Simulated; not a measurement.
# BrH₃NOSi radical: single points with varied inputs

How do the results and run time of BrH₃NOSi radical respond when the settings are drawn wide?

Method: the settings change from run to run; program: unnamed code, Gaussian basis.

## 1. The geometry

An earlier PBE0-D4 in a triple-zeta def2 set relaxation fixed the geometry.

SMILES `N[Si](O)Br`, 7 atoms, charge 0, spin multiplicity 2.

Atoms are counted from 1 here; the program's logs count them from 0.

Bond lengths: N1–Si2 1.700 Å, N1–H5 1.008 Å, N1–H6 1.006 Å, Si2–O3 1.644 Å, Si2–Br4 2.253 Å, O3–H7 0.959 Å. Angles: Si2–N1–H5 120.3°, Si2–N1–H6 121.3°, H5–N1–H6 113.0°, N1–Si2–O3 104.1°, N1–Si2–Br4 107.5°, O3–Si2–Br4 113.6°, Si2–O3–H7 116.4°.

## 2. BHLYP/x2c-TZVPPall

Options: a grid of angular degree 47.

in.yaml

```yaml
crystal:
  periodic: [false, false, false]
  atoms:
    - {symbol: N, position_ang: [-0.457105, 1.090430, -0.258860]}
    - {symbol: Si, position_ang: [0.156315, -0.266008, 0.562279]}
    - {symbol: O, position_ang: [1.247030, -0.909235, -0.485648]}
    - {symbol: Br, position_ang: [-1.579809, -1.631284, 1.006830]}
    - {symbol: H, position_ang: [0.156904, 1.675612, -0.802929]}
    - {symbol: H, position_ang: [-1.272326, 1.577455, 0.073706]}
    - {symbol: H, position_ang: [1.810192, -1.604968, -0.140977]}
basis:
  gaussian: {orbitals: x2c-TZVPPall, final_grid: {core_spheres: 20, valence_spheres: 16, degree: 47}}
magnetization: {spin_polarized: true, initial_magnetization: 1}
hamiltonian: {xc: {name: BHLYP}}
output: {forces: true}
```

Command:

```console
dft run in.yaml --threads 4 --pin off --events-out ev --progress --plain --max-ram 10444MiB
```

The program printed:

```text
Functional definition: BHLYP
  name "BHLYP"
  cite "Becke, J. Chem. Phys. 98, 1372 (1993) doi:10.1063/1.464304"
  cite "Becke, Phys. Rev. A 38, 3098 (1988) doi:10.1103/PhysRevA.38.3098"
  cite "Lee, Yang & Parr, Phys. Rev. B 37, 785 (1988) doi:10.1103/PhysRevB.37.785"
  parameter a = 0.5
  exchange = (1 - a)*b88_x + a*exact_x
  correlation = lyp_c
1293 factors; their error is unknown
mean field evaluation 1: about -82395.9143 eV, gradient 4.7e1 eV
mean field evaluation 2: about -82391.4237 eV, gradient 5.7e1 eV
mean field evaluation 4: about -82403.7274 eV, gradient 2.1e0 eV
mean field evaluation 8: about -82403.7457 eV, gradient 7.1e-2 eV
mean field evaluation 16: about -82404.3357 eV, gradient 3.8e-4 eV
mean field -82404.33572608 eV, -3028.3034822684 hartree, gradient 8.5e-5 eV, S^2 0.754426; 0 other end points of the search recorded, 0 dependent functions left out
the calculation of the forces begins
reference -82404.33588200 eV, -3028.3034879985 hartree; 34, 33 occupied and 160, 161 virtual orbitals, 1293 factors
Total energy: -82404.33588200 eV, -3028.3034879985 hartree
Relativity: scalar
Atom 0 at    -0.457105     1.090430    -0.258860 Å, force     0.037866     0.201176     0.093807 eV/Å
Atom 1 at     0.156315    -0.266008     0.562279 Å, force     0.090267     0.083201    -0.411767 eV/Å
Atom 2 at     1.247030    -0.909235    -0.485648 Å, force     0.086937    -0.293593     0.516827 eV/Å
Atom 3 at    -1.579809    -1.631284     1.006830 Å, force     0.027860    -0.003771     0.002981 eV/Å
Atom 4 at     0.156904     1.675612    -0.802929 Å, force    -0.266882    -0.216297     0.205823 eV/Å
Atom 5 at    -1.272326     1.577455     0.073706 Å, force     0.328754    -0.165899    -0.156170 eV/Å
Atom 6 at     1.810192    -1.604968    -0.140977 Å, force    -0.304801     0.395184    -0.251501 eV/Å
Dipole moment:     0.301115     0.322525     0.030565 e Å
```

It took 7.5 s on 4 threads of Arm Neoverse V1, shared host; peak memory 0.77 GiB.

Largest force 0.601 eV/Å, dipole 2.12 D, ⟨S²⟩ 0.754.

## 3. PBE/cc-pVDZ

This run has restricted open-shell orbitals, high accuracy.

in.yaml, as its differences from that of step 2:

```diff
@@ -11,5 +11,6 @@
 basis:
-  gaussian: {orbitals: x2c-TZVPPall, final_grid: {core_spheres: 20, valence_spheres: 16, degree: 47}}
-magnetization: {spin_polarized: true, initial_magnetization: 1}
-hamiltonian: {xc: {name: BHLYP}}
+  gaussian: {orbitals: cc-pVDZ}
+magnetization: {spin_polarized: false, initial_magnetization: 1}
+hamiltonian: {xc: {name: PBE}}
+accuracy: high
 output: {forces: true}
```

Same command.

The program printed, shortened:

```text
Functional definition: PBE
  name "PBE"
  cite "Perdew, Burke & Ernzerhof, Phys. Rev. Lett. 77, 3865 (1996) doi:10.1103/PhysRevLett.77.3865"
  parent pbe
[...]
1927 factors; integrals over basis functions are off by at most 4.8e-9 eV
[...]
mean field -81492.40570994 eV, -2994.7906723038 hartree, gradient 3.8e-8 eV, S^2 0.750000; 1 other end points of the search recorded, 0 dependent functions left out
[...]
reference -81492.40571298 eV, -2994.7906724155 hartree; 34, 33 occupied and 54, 55 virtual orbitals, 1927 factors
Total energy: -81492.40571298 eV, -2994.7906724155 hartree
Atom 0 at    -0.457105     1.090430    -0.258860 Å, force    -0.303642     0.091981    -0.532337 eV/Å
Atom 1 at     0.156315    -0.266008     0.562279 Å, force    -0.146118     0.127122     1.719227 eV/Å
Atom 2 at     1.247030    -0.909235    -0.485648 Å, force     0.695013    -0.059108    -1.540365 eV/Å
Atom 3 at    -1.579809    -1.631284     1.006830 Å, force    -0.565777    -0.412600     0.122616 eV/Å
Atom 4 at     0.156904     1.675612    -0.802929 Å, force     0.426544     0.448809    -0.357118 eV/Å
Atom 5 at    -1.272326     1.577455     0.073706 Å, force    -0.543716     0.362648     0.246811 eV/Å
Atom 6 at     1.810192    -1.604968    -0.140977 Å, force     0.437695    -0.558852     0.341167 eV/Å
Dipole moment:     0.297621     0.344608    -0.066646 e Å
```

Wall time 5.5 s (4 threads of Arm Neoverse V1, shared host); peak memory 0.31 GiB.

Largest force 1.730 eV/Å, dipole 2.21 D.

## 4. wB97/aug-cc-pVDZ

Set apart from the defaults: restricted open-shell orbitals, finite nuclei.

in.yaml, as its differences from that of step 3:

```diff
@@ -11,6 +11,5 @@
 basis:
-  gaussian: {orbitals: cc-pVDZ}
+  gaussian: {orbitals: aug-cc-pVDZ, nuclear_model: gaussian}
 magnetization: {spin_polarized: false, initial_magnetization: 1}
-hamiltonian: {xc: {name: PBE}}
-accuracy: high
+hamiltonian: {xc: {name: wB97}}
 output: {forces: true}
```

The command is unchanged.

The program printed, shortened:

```text
Functional definition: wB97
  name "wB97"
  cite "Chai & Head-Gordon, J. Chem. Phys. 128, 084106 (2008) doi:10.1063/1.2834918"
  cite "Becke, J. Chem. Phys. 107, 8554 (1997) doi:10.1063/1.475007"
[...]
  # The coefficients of nought are those of the uniform gas.
[...]
      + integral(e_c_pw_opposite_spin*poly(b97_u_opposite, 1, cos1, cos2, cos3, cos4))
1369 factors; their error is unknown
588 factors; integrals over basis functions are off by at most 3.1e-5 eV
[...]
mean field -81514.40080603 eV, -2995.5989771762 hartree, gradient 4.2e-5 eV, S^2 0.750000; 0 other end points of the search recorded, 0 dependent functions left out
[...]
reference -81514.40079257 eV, -2995.5989766817 hartree; 34, 33 occupied and 102, 103 virtual orbitals, 1369 factors
Total energy: -81514.40079257 eV, -2995.5989766817 hartree
Atom 0 at    -0.457105     1.090430    -0.258860 Å, force    -0.238446     0.425152    -0.348399 eV/Å
Atom 1 at     0.156315    -0.266008     0.562279 Å, force    -0.528013     0.024315     1.242950 eV/Å
Atom 2 at     1.247030    -0.909235    -0.485648 Å, force     0.865595    -0.501937    -0.853165 eV/Å
Atom 3 at    -1.579809    -1.631284     1.006830 Å, force    -0.122728    -0.110969     0.033551 eV/Å
Atom 4 at     0.156904     1.675612    -0.802929 Å, force     0.118150     0.129472    -0.113302 eV/Å
Atom 5 at    -1.272326     1.577455     0.073706 Å, force    -0.182536     0.122689     0.061029 eV/Å
Atom 6 at     1.810192    -1.604968    -0.140977 Å, force     0.087978    -0.088723    -0.022663 eV/Å
Dipole moment:     0.294541     0.324979     0.006814 e Å
```

Wall time 9 s (4 threads of Arm Neoverse V1, shared host); peak memory 0.52 GiB.

Largest force 1.351 eV/Å, dipole 2.11 D.

## 5. BHLYP/aug-cc-pVDZ

This run has the search for lower states set to full.

in.yaml, as its differences from that of step 4:

```diff
@@ -11,5 +11,6 @@
 basis:
-  gaussian: {orbitals: aug-cc-pVDZ, nuclear_model: gaussian}
-magnetization: {spin_polarized: false, initial_magnetization: 1}
-hamiltonian: {xc: {name: wB97}}
+  gaussian: {orbitals: aug-cc-pVDZ}
+magnetization: {spin_polarized: true, initial_magnetization: 1}
+hamiltonian: {xc: {name: BHLYP}}
+scf: {lower_state_search: full}
 output: {forces: true}
```

Launched as before.

The program printed, shortened:

```text
Functional definition: BHLYP
  name "BHLYP"
  cite "Becke, J. Chem. Phys. 98, 1372 (1993) doi:10.1063/1.464304"
  cite "Becke, Phys. Rev. A 38, 3098 (1988) doi:10.1103/PhysRevA.38.3098"
  cite "Lee, Yang & Parr, Phys. Rev. B 37, 785 (1988) doi:10.1103/PhysRevB.37.785"
[...]
1371 factors; integrals over basis functions are off by at most 6.8e-4 eV
[...]
mean field -81509.63413252 eV, -2995.4238051556 hartree, gradient 5.2e-5 eV, S^2 0.754205; 3 other end points of the search recorded, 0 dependent functions left out
[...]
reference -81509.63432434 eV, -2995.4238122051 hartree; 34, 33 occupied and 102, 103 virtual orbitals, 1371 factors
Total energy: -81509.63432434 eV, -2995.4238122051 hartree
Atom 0 at    -0.457105     1.090430    -0.258860 Å, force    -0.208704     0.577226    -0.285966 eV/Å
Atom 1 at     0.156315    -0.266008     0.562279 Å, force    -0.207807     0.168219     0.780054 eV/Å
Atom 2 at     1.247030    -0.909235    -0.485648 Å, force     0.828396    -0.649971    -0.382075 eV/Å
Atom 3 at    -1.579809    -1.631284     1.006830 Å, force    -0.249423    -0.220681     0.071251 eV/Å
Atom 4 at     0.156904     1.675612    -0.802929 Å, force    -0.106762    -0.078002     0.083850 eV/Å
Atom 5 at    -1.272326     1.577455     0.073706 Å, force     0.135108    -0.053754    -0.069122 eV/Å
Atom 6 at     1.810192    -1.604968    -0.140977 Å, force    -0.190809     0.256964    -0.197993 eV/Å
Dipole moment:     0.305292     0.331173     0.023651 e Å
```

Run time: 11 s. Hardware: 4 threads of Arm Neoverse V1, shared host; peak memory 0.52 GiB.

Largest force 1.120 eV/Å, dipole 2.17 D, ⟨S²⟩ 0.754.

## 6. PBE0/def2-mTZVP

in.yaml, as its differences from that of step 5:

```diff
@@ -11,6 +11,5 @@
 basis:
-  gaussian: {orbitals: aug-cc-pVDZ}
+  gaussian: {orbitals: def2-mTZVP}
 magnetization: {spin_polarized: true, initial_magnetization: 1}
-hamiltonian: {xc: {name: BHLYP}}
-scf: {lower_state_search: full}
+hamiltonian: {xc: {name: PBE0}}
 output: {forces: true}
```

Same command.

The program printed, shortened:

```text
Functional definition: PBE0
  name "PBE0"
  cite "Adamo & Barone, J. Chem. Phys. 110, 6158 (1999) doi:10.1063/1.478522"
  cite "Perdew, Burke & Ernzerhof, Phys. Rev. Lett. 77, 3865 (1996) doi:10.1103/PhysRevLett.77.3865"
  parent pbe
[...]
974 factors; integrals over basis functions are off by at most 1.1e-3 eV
[...]
mean field -81498.01190917 eV, -2994.9966963256 hartree, gradient 1.3e-5 eV, S^2 0.752422; 0 other end points of the search recorded, 0 dependent functions left out
[...]
reference -81498.01193641 eV, -2994.9966973265 hartree; 34, 33 occupied and 76, 77 virtual orbitals, 974 factors
Total energy: -81498.01193641 eV, -2994.9966973265 hartree
Atom 0 at    -0.457105     1.090430    -0.258860 Å, force    -0.040883     0.004848    -0.078092 eV/Å
Atom 1 at     0.156315    -0.266008     0.562279 Å, force     0.043430     0.014977     0.278732 eV/Å
Atom 2 at     1.247030    -0.909235    -0.485648 Å, force     0.063172     0.023604    -0.251741 eV/Å
Atom 3 at    -1.579809    -1.631284     1.006830 Å, force    -0.141527    -0.109618     0.033814 eV/Å
Atom 4 at     0.156904     1.675612    -0.802929 Å, force     0.046990     0.091447    -0.057443 eV/Å
Atom 5 at    -1.272326     1.577455     0.073706 Å, force    -0.081223     0.090856     0.011543 eV/Å
Atom 6 at     1.810192    -1.604968    -0.140977 Å, force     0.110042    -0.116114     0.063187 eV/Å
Dipole moment:     0.314517     0.357136     0.010900 e Å
```

Run time: 2.5 s. Hardware: 4 threads of Arm Neoverse V1, shared host; peak memory 0.32 GiB.

Largest force 0.282 eV/Å, dipole 2.29 D, ⟨S²⟩ 0.752.

[end of part 1 of 2]
